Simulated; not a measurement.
**InH3+ (doublet): one geometry, many settings at a displaced geometry (v2)**

Aim: run InH3+ (doublet) at one geometry under a spread of methods and options, and see what each costs and gives.

Program: an electronic-structure code, Gaussian basis. Level of theory: the settings change from run to run. These are calculated values, not measurements.

24 further runs of the same task are left out: 8 for a known fault of the program, 1 for a mislabelled method, 4 that didn't finish, 11 set aside as unsound or not needed.

### 1 The system

The geometry is a PBE0/def2-TZVP stationary point (not a proven minimum) with its atoms shifted at random (size 0.100 Å). No spin-orbit coupling is included. Elements past krypton take def2 core potentials.

4 atoms, charge 1, spin multiplicity 2.

Atoms are counted from 1 here; the program's logs count them from 0.

Bond lengths: In1–H3 1.669 Å, In1–H4 1.693 Å. Angles: H3–In1–H4 170.6°.

### 2 MP2 on UHF/def2-SVP

Input file in.yaml:

```yaml
crystal:
  periodic: [false, false, false]
  atoms:
    - {symbol: In, position_ang: [0.002209, -0.017977, 0.000240]}
    - {symbol: H, position_ang: [-0.162665, 2.342235, -0.057155]}
    - {symbol: H, position_ang: [-0.086045, -0.167527, -1.660129]}
    - {symbol: H, position_ang: [-0.002936, -0.126843, 1.689989]}
basis:
  gaussian: {orbitals: def2-SVP}
total_charge: 1
magnetization: {spin_polarized: true, initial_magnetization: 1}
correlation: {method: mp2, electrons: outside_noble_gas}
```

The run is started by

```
dft run in.yaml --threads 1 --pin off --events-out ev --progress --plain --max-ram 2393MiB
```

Output:

```text
Functional definition: HF
  name "HF"
  cite "Fock, Z. Phys. 61, 126 (1930) doi:10.1007/BF01340294"
  parent pbe
  exchange = exact_x
  correlation = 0
492 factors; integrals over basis functions are off by at most 6.7e-4 eV
mean field evaluation 1: about -5185.3140 eV, gradient 6.8e0 eV
mean field evaluation 2: about -5185.3297 eV, gradient 6.8e0 eV
mean field evaluation 4: about -5186.1716 eV, gradient 5.4e-1 eV
mean field evaluation 8: about -5186.1782 eV, gradient 8.6e-2 eV
mean field -5186.17841173 eV, -190.5885413129 hartree, gradient 8.3e-7 eV, S^2 0.751631; 0 other end points of the search recorded, 0 dependent functions left out
9 core orbitals not correlated: weight in the atoms' cores, before any rotation towards them, 0.992 or more for the frozen orbitals, at most 0.005 for the correlated occupied ones
reference -5186.17841173 eV, -190.5885413129 hartree; 3, 2 occupied and 29, 30 virtual orbitals, 492 factors
second order -1.28920706 eV of doubles, -0.00000000 eV of singles
Total energy: -5187.46761879 eV, -190.6359187987 hartree
```

It took 0.33 s on 1 thread of Arm Neoverse V2, shared host.

From the report: ⟨S²⟩ of the determinant 0.752 (pure doublet: 0.75).

### 3 HF/def2-mTZVP

in.yaml: that of step 2 with these lines changed.

```diff
@@ -8,5 +8,6 @@
 basis:
-  gaussian: {orbitals: def2-SVP}
+  gaussian: {orbitals: def2-mTZVP}
 total_charge: 1
 magnetization: {spin_polarized: true, initial_magnetization: 1}
-correlation: {method: mp2, electrons: outside_noble_gas}
+hamiltonian: {xc: hf}
+output: {forces: true, orbitals: {seedname: orbitals}}
```

Launched as before.

Output, shortened:

```text
Functional definition: HF
  name "HF"
  cite "Fock, Z. Phys. 61, 126 (1930) doi:10.1007/BF01340294"
  parent pbe
[...]
546 factors; integrals over basis functions are off by at most 2.0e-4 eV
[...]
mean field -5186.21279602 eV, -190.5898049123 hartree, gradient 2.6e-5 eV, S^2 0.751633; 0 other end points of the search recorded, 0 dependent functions left out
[...]
reference -5186.21279602 eV, -190.5898049123 hartree; 12, 11 occupied and 33, 34 virtual orbitals, 546 factors
Total energy: -5186.21279602 eV, -190.5898049123 hartree
Atom 0 at     0.002209    -0.017977     0.000240 Å, force    -0.135605    -0.444022     0.388041 eV/Å
Atom 1 at    -0.162665     2.342235    -0.057155 Å, force    -0.014388     0.286967    -0.001645 eV/Å
Atom 2 at    -0.086045    -0.167527    -1.660129 Å, force     0.072109     0.061376    -0.125675 eV/Å
Atom 3 at    -0.002936    -0.126843     1.689989 Å, force     0.077885     0.095680    -0.260721 eV/Å
Dipole moment:     0.014811     0.168460    -0.007534 e Å
```

Run time: 0.6 s. Hardware: 1 thread of Arm Neoverse V2, shared host.

From the report: ⟨S²⟩ of the determinant 0.752 (pure doublet: 0.75).

### 4 BCCD on UHF/def2-mTZVP

in.yaml: that of step 3 with these lines changed.

```diff
@@ -11,3 +11,3 @@
 magnetization: {spin_polarized: true, initial_magnetization: 1}
-hamiltonian: {xc: hf}
-output: {forces: true, orbitals: {seedname: orbitals}}
+correlation: {method: bccd, electrons: outside_noble_gas}
+output: {forces: true}
```

Launched as before.

Output, shortened:

```text
Functional definition: HF
  name "HF"
  cite "Fock, Z. Phys. 61, 126 (1930) doi:10.1007/BF01340294"
  parent pbe
[...]
546 factors; integrals over basis functions are off by at most 2.0e-4 eV
[...]
mean field -5186.21279602 eV, -190.5898049123 hartree, gradient 2.4e-6 eV, S^2 0.751633; 0 other end points of the search recorded, 0 dependent functions left out
9 core orbitals not correlated: weight in the atoms' cores, before any rotation towards them, 0.992 or more for the frozen orbitals, at most 0.005 for the correlated occupied ones
reference -5186.21279602 eV, -190.5898049123 hartree; 3, 2 occupied and 33, 34 virtual orbitals, 546 factors
second order -1.04667360 eV of doubles, -0.00000000 eV of singles
cycle   1  -1.31265412 eV  change   -2.7e-1 eV  update   4.9e-2
[...]
cycle  12  -1.46760794 eV  change   -3.0e-8 eV  update   9.6e-7
[...]
Total energy: -5187.68040396 eV, -190.6437385094 hartree
Atom 0 at     0.002209    -0.017977     0.000240 Å, force    -0.087963    -0.266889     0.370222 eV/Å
Atom 1 at    -0.162665     2.342235    -0.057155 Å, force    -0.009495     0.201272    -0.000277 eV/Å
Atom 2 at    -0.086045    -0.167527    -1.660129 Å, force     0.034968     0.011081    -0.555046 eV/Å
Atom 3 at    -0.002936    -0.126843     1.689989 Å, force     0.062490     0.054536     0.185101 eV/Å
Dipole moment:     0.009636     0.157336    -0.006322 e Å
```

It took 2.1 s on 1 thread of Arm Neoverse V2, shared host.

From the report: ⟨S²⟩ of the determinant 0.752 (pure doublet: 0.75); correlation -1.4676 eV; largest double amplitude 0.08.

### 5 CCSDT(Q) on UHF/def2-SVP

in.yaml: that of step 4 with these lines changed.

```diff
@@ -8,6 +8,6 @@
 basis:
-  gaussian: {orbitals: def2-mTZVP}
+  gaussian: {orbitals: def2-SVP}
 total_charge: 1
 magnetization: {spin_polarized: true, initial_magnetization: 1}
-correlation: {method: bccd, electrons: outside_noble_gas}
-output: {forces: true}
+correlation: {method: ccsdt_q, electrons: outside_noble_gas}
+accuracy: high
```

The command is unchanged.

Output, shortened:

```text
Functional definition: HF
  name "HF"
  cite "Fock, Z. Phys. 61, 126 (1930) doi:10.1007/BF01340294"
  parent pbe
[...]
961 factors; integrals over basis functions are off by at most 2.9e-9 eV
[...]
mean field -5186.17848578 eV, -190.5885440342 hartree, gradient 2.4e-8 eV, S^2 0.751631; 0 other end points of the search recorded, 0 dependent functions left out
9 core orbitals not correlated: weight in the atoms' cores, before any rotation towards them, 0.992 or more for the frozen orbitals, at most 0.005 for the correlated occupied ones
reference -5186.17848578 eV, -190.5885440342 hartree; 3, 2 occupied and 29, 30 virtual orbitals, 961 factors
second order -1.28921846 eV of doubles, -0.00000000 eV of singles
cycle   1  -1.58488216 eV  change   -3.0e-1 eV  update   4.8e-2
[...]
cycle  25  -1.76167250 eV  change   1.4e-10 eV  update  5.2e-10
perturbative correction -0.00048839 eV, -0.0000179479 hartree
Total energy: -5187.94064667 eV, -190.6533022526 hartree
```

Wall time 7 s (1 thread of Arm Neoverse V2, shared host).

From the report: ⟨S²⟩ of the determinant 0.752 (pure doublet: 0.75); correlation -1.7622 eV; T1 0.014; largest double amplitude 0.08.

### 6 CASCI(1,3)/def2-mTZVP

in.yaml: that of step 5 with these lines changed.

```diff
@@ -8,6 +8,6 @@
 basis:
-  gaussian: {orbitals: def2-SVP}
+  gaussian: {orbitals: def2-mTZVP}
 total_charge: 1
-magnetization: {spin_polarized: true, initial_magnetization: 1}
-correlation: {method: ccsdt_q, electrons: outside_noble_gas}
-accuracy: high
+magnetization: {spin_polarized: false, initial_magnetization: 1}
+correlation: {active_space: {window: {electrons: 1, orbitals: 3}, fixed_orbitals: true}}
+scf: {lower_state_search: light}
```

Launched as before.

Output:

```text
Functional definition: HF
  name "HF"
  cite "Fock, Z. Phys. 61, 126 (1930) doi:10.1007/BF01340294"
  parent pbe
  exchange = exact_x
  correlation = 0
546 factors; integrals over basis functions are off by at most 2.0e-4 eV
mean field evaluation 1: about -5185.1984 eV, gradient 8.5e0 eV
mean field evaluation 2: about -5185.2262 eV, gradient 8.5e0 eV
mean field evaluation 4: about -5186.1993 eV, gradient 5.3e-1 eV
mean field evaluation 8: about -5186.2043 eV, gradient 1.3e-1 eV
mean field -5186.20450805 eV, -190.5895003353 hartree, gradient 2.9e-6 eV, S^2 0.750000; 0 other end points of the search recorded, 0 dependent functions left out
reference -5186.20450805 eV, -190.5895003353 hartree; 12, 11 occupied and 33, 34 virtual orbitals, 546 factors
state -5186.20450805 eV, -190.5895003353 hartree
Total energy: -5186.20450805 eV, -190.5895003353 hartree
```

Run time: 0.39 s. Hardware: 1 thread of Arm Neoverse V2, shared host.

From the report: 3 determinants; active occupations 1.00, 0.00, 0.00. With so small a space the active step adds no correlation: the energy is the mean field's.

### 7 BCCD on UHF/def2-SVP

Input file in.yaml:

```yaml
crystal:
  periodic: [false, false, false]
  atoms:
    - {symbol: In, position_ang: [0.002209, -0.017977, 0.000240]}
    - {symbol: H, position_ang: [-0.162665, 2.342235, -0.057155]}
    - {symbol: H, position_ang: [-0.086045, -0.167527, -1.660129]}
    - {symbol: H, position_ang: [-0.002936, -0.126843, 1.689989]}
basis:
  gaussian: {orbitals: def2-SVP}
total_charge: 1
magnetization: {spin_polarized: true, initial_magnetization: 1}
correlation: {method: bccd, electrons: outside_noble_gas}
accuracy: high
scf: {omitted_lower_state_checks: [cluster_reference]}
output: {forces: true}
```

The command is unchanged.

Output, shortened:

```text
Functional definition: HF
  name "HF"
  cite "Fock, Z. Phys. 61, 126 (1930) doi:10.1007/BF01340294"
  parent pbe
[...]
961 factors; integrals over basis functions are off by at most 2.9e-9 eV
[...]
mean field -5186.17848578 eV, -190.5885440342 hartree, gradient 2.4e-8 eV, S^2 0.751631; 0 other end points of the search recorded, 0 dependent functions left out
9 core orbitals not correlated: weight in the atoms' cores, before any rotation towards them, 0.992 or more for the frozen orbitals, at most 0.005 for the correlated occupied ones
reference -5186.17848578 eV, -190.5885440342 hartree; 3, 2 occupied and 29, 30 virtual orbitals, 961 factors
second order -1.28921846 eV of doubles, -0.00000000 eV of singles
cycle   1  -1.58894502 eV  change   -3.0e-1 eV  update   4.7e-2
[...]
cycle  25  -1.73408091 eV  change  -2.8e-11 eV  update  3.5e-10
[...]
Total energy: -5187.91256669 eV, -190.6522703323 hartree
Atom 0 at     0.002209    -0.017977     0.000240 Å, force    -0.109398    -0.211844     0.362905 eV/Å
Atom 1 at    -0.162665     2.342235    -0.057155 Å, force    -0.003219     0.114251     0.002189 eV/Å
Atom 2 at    -0.086045    -0.167527    -1.660129 Å, force     0.046240     0.028884    -0.409751 eV/Å
Atom 3 at    -0.002936    -0.126843     1.689989 Å, force     0.066378     0.068708     0.044657 eV/Å
Dipole moment:     0.011423     0.169525    -0.006583 e Å
Checks for a lower state left out: cluster_reference
```

It took 4 s on 1 thread of Arm Neoverse V2, shared host.

From the report: ⟨S²⟩ of the determinant 0.752 (pure doublet: 0.75); correlation -1.7341 eV; largest double amplitude 0.08.

### 8 CCSD(T) on UHF/def2-SVPD

in.yaml: that of step 7 with these lines changed.

```diff
@@ -8,8 +8,5 @@
 basis:
-  gaussian: {orbitals: def2-SVP}
+  gaussian: {orbitals: def2-SVPD}
 total_charge: 1
 magnetization: {spin_polarized: true, initial_magnetization: 1}
-correlation: {method: bccd, electrons: outside_noble_gas}
-accuracy: high
-scf: {omitted_lower_state_checks: [cluster_reference]}
-output: {forces: true}
+correlation: {method: ccsd_t, electrons: outside_noble_gas}
```

Same command.

Output, shortened:

```text
Functional definition: HF
  name "HF"
  cite "Fock, Z. Phys. 61, 126 (1930) doi:10.1007/BF01340294"
  parent pbe
[...]
663 factors; integrals over basis functions are off by at most 3.4e-4 eV
[...]
mean field -5186.21088594 eV, -190.5897347183 hartree, gradient 3.2e-6 eV, S^2 0.751738; 0 other end points of the search recorded, 0 dependent functions left out
9 core orbitals not correlated: weight in the atoms' cores, before any rotation towards them, 0.992 or more for the frozen orbitals, at most 0.005 for the correlated occupied ones
reference -5186.21088594 eV, -190.5897347183 hartree; 3, 2 occupied and 44, 45 virtual orbitals, 663 factors
second order -1.34176844 eV of doubles, -0.00000000 eV of singles
cycle   1  -1.65009806 eV  change   -3.1e-1 eV  update   4.8e-2
[...]
cycle  10  -1.80464310 eV  change   -5.2e-6 eV  update   4.8e-6
perturbative correction -0.02135996 eV, -0.0007849642 hartree
Total energy: -5188.03688900 eV, -190.6568390931 hartree
```

Wall time 1.1 s (1 thread of Arm Neoverse V2, shared host).

From the report: ⟨S²⟩ of the determinant 0.752 (pure doublet: 0.75); correlation -1.8260 eV; T1 0.013; largest double amplitude 0.07.

### 9 NEVPT2(5,5)/def2-mTZVP

in.yaml: that of step 8 with these lines changed.

```diff
@@ -8,5 +8,6 @@
 basis:
-  gaussian: {orbitals: def2-SVPD}
+  gaussian: {orbitals: def2-mTZVP}
 total_charge: 1
-magnetization: {spin_polarized: true, initial_magnetization: 1}
-correlation: {method: ccsd_t, electrons: outside_noble_gas}
+magnetization: {spin_polarized: false, initial_magnetization: 1}
+correlation: {method: sc_nevpt2, electrons: outside_noble_gas, active_space: {window: {electrons: 5, orbitals: 5}}}
+scf: {lower_state_search: full}
```

The command is unchanged.

Output:

```text
Functional definition: HF
  name "HF"
  cite "Fock, Z. Phys. 61, 126 (1930) doi:10.1007/BF01340294"
  parent pbe
  exchange = exact_x
  correlation = 0
546 factors; integrals over basis functions are off by at most 2.0e-4 eV
mean field evaluation 1: about -5185.1984 eV, gradient 8.5e0 eV
mean field evaluation 2: about -5185.2262 eV, gradient 8.5e0 eV
mean field evaluation 4: about -5186.1993 eV, gradient 5.3e-1 eV
mean field evaluation 8: about -5186.2043 eV, gradient 1.3e-1 eV
mean field evaluation 16: about -5166.1951 eV, gradient 2.6e1 eV
mean field evaluation 32: about -5186.1616 eV, gradient 6.0e-1 eV
mean field -5186.20450805 eV, -190.5895003353 hartree, gradient 2.9e-6 eV, S^2 0.750000; 3 other end points of the search recorded, 0 dependent functions left out
reference -5186.20450805 eV, -190.5895003353 hartree; 12, 11 occupied and 33, 34 virtual orbitals, 546 factors
state -5187.13449770 eV, -190.6236768243 hartree
state -5187.13449770 eV, -190.6236768243 hartree; corrected -5187.49400378 eV, -190.6368884291 hartree
Total energy: -5187.49400378 eV, -190.6368884291 hartree
```

It took 1.1 s on 1 thread of Arm Neoverse V2, shared host.

From the report: 100 determinants; active occupations 1.98, 1.95, 1.00, 0.05, 0.02.

### 10 CCSD/def2-mTZVP

in.yaml: that of step 9 with these lines changed.

```diff
@@ -11,3 +11,4 @@
 magnetization: {spin_polarized: false, initial_magnetization: 1}
-correlation: {method: sc_nevpt2, electrons: outside_noble_gas, active_space: {window: {electrons: 5, orbitals: 5}}}
-scf: {lower_state_search: full}
+hamiltonian: {xc: {name: r2SCAN}}
+correlation: {method: ccsd, electrons: valence}
+output: {forces: true}
```

Same command.

Output, shortened:

```text
Functional definition: r2SCAN
  name "r2SCAN"
  cite "Furness, Kaplan, Ning, Perdew & Sun, J. Phys. Chem. Lett. 11, 8208 (2020) doi:10.1021/acs.jpclett.0c02405"
  cite "Furness, Kaplan, Ning, Perdew & Sun, J. Phys. Chem. Lett. 11, 9248 (2020) doi:10.1021/acs.jpclett.0c03077"
  parent r2scan
[...]
546 factors; integrals over basis functions are off by at most 2.0e-4 eV
[...]
mean field -5213.67146309 eV, -191.5988923152 hartree, gradient 2.1e-6 eV, S^2 0.750000; 0 other end points of the search recorded, 0 dependent functions left out
[...]
4 core orbitals not correlated: weight in the atoms' cores, before any rotation towards them, 1.000 or more for the frozen orbitals, at most 0.000 for the correlated occupied ones
reference -5185.68894543 eV, -190.5705537583 hartree; 8, 7 occupied and 33, 34 virtual orbitals, 546 factors
second order -2.98778679 eV of doubles, -0.35861601 eV of singles
cycle   1  -3.42871507 eV  change   -8.6e-2 eV  update   5.6e-2
[...]
cycle  11  -3.61027956 eV  change   -9.9e-8 eV  update   1.6e-6
[...]
Total energy: -5189.29922499 eV, -190.7032290851 hartree
Atom 0 at     0.002209    -0.017977     0.000240 Å, force    -0.097878    -0.266710     0.364699 eV/Å
Atom 1 at    -0.162665     2.342235    -0.057155 Å, force    -0.007891     0.178233     0.000300 eV/Å
Atom 2 at    -0.086045    -0.167527    -1.660129 Å, force     0.042691     0.024484    -0.413041 eV/Å
Atom 3 at    -0.002936    -0.126843     1.689989 Å, force     0.063078     0.063992     0.048042 eV/Å
Dipole moment:     0.007776     0.156107    -0.006034 e Å
```

Wall time 8 s (1 thread of Arm Neoverse V2, shared host).

From the report: correlation -3.6103 eV; T1 0.020; largest double amplitude 0.08. The orbitals are Kohn-Sham ones, so correlation energy and T1 don't compare with those on Hartree-Fock orbitals.

### 11 The runs in one table

```csv
level,correlated,functions,energy (eV),time
MP2 on UHF/def2-SVP,outside noble gas,41,-5187.4676,0.33 s
HF/def2-mTZVP,,45,-5186.2128,0.6 s
BCCD on UHF/def2-mTZVP,outside noble gas,45,-5187.6804,2.1 s
CCSDT(Q) on UHF/def2-SVP,outside noble gas,41,-5187.9406,7 s
"CASCI(1,3)/def2-mTZVP",,45,-5186.2045,0.39 s
BCCD on UHF/def2-SVP,outside noble gas,41,-5187.9126,4 s
CCSD(T) on UHF/def2-SVPD,outside noble gas,56,-5188.0369,1.1 s
"NEVPT2(5,5)/def2-mTZVP",outside noble gas,45,-5187.4940,1.1 s
CCSD/def2-mTZVP (on r2SCAN orbitals),valence,45,-5189.2992,8 s
```

### 12 Outcome

| quantity | value |
| --- | --- |
| runs | 9 |
| quickest | MP2 on UHF/def2-SVP, 0.33 s |
| slowest | CCSD/def2-mTZVP (on r2SCAN orbitals), 8 s |

Total energies in different bases, with other cores or another treatment of relativity can't be set against each other. CCSD/def2-mTZVP (on r2SCAN orbitals) took 24 times as long as MP2 on UHF/def2-SVP; the jobs differ in more than the method.
